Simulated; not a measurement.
# KGeH: from a guess to a relaxed structure, part 3 of 3

The task: take a trial cell of KGeH to zero force and stress.

DFT PBE, scalar-relativistic, plane waves, PAW. Earlier steps stand in the parts before.

**7. Summary of results**

This closing draws on all 3 parts. Changes of volume or cell count from the first structure of part 1.

```
                                                              quantity                                value
                                symmetry at the end (tolerance 0.05 Å)            layer group p4mm (No. 55)
                                                          relaxed cell  a = 3.430 Å, b = 3.430 Å, γ = 90.0°
                                                                  area                         3.92 Å²/atom
                                    thickness between outermost nuclei                               2.53 Å
energy over the elements (uncorrected; H, N, O, F and Cl as molecules)                        +0.30 eV/atom
                                                       gap on the mesh                         none (metal)
```

In words: The symmetry goes from layer group cm11 (No. 13) to layer group p4mm (No. 55) (read at 0.05 Å; 0.001 Å gives cmm2 (No. 26)), and the area per atom shrinks by 37.2 % from the first guess. With a positive formation energy it can't be a ground state. No finished test with a distortion of lower symmetry is shown, so the end may be a saddle point.

Time and hardware: 5 of the runs behind this (inputs of 3 atoms) needed 8.4 s to 5.6 min of wall time each (median 2 min), on one thread of Arm Neoverse V1. Of these: PBE single point, 8.4 s; PBE cell relaxation (3 runs), 2 to 5.6 min each. This isn't a like-for-like benchmark. The hosts were shared, so the times are rough. The program was a development build.
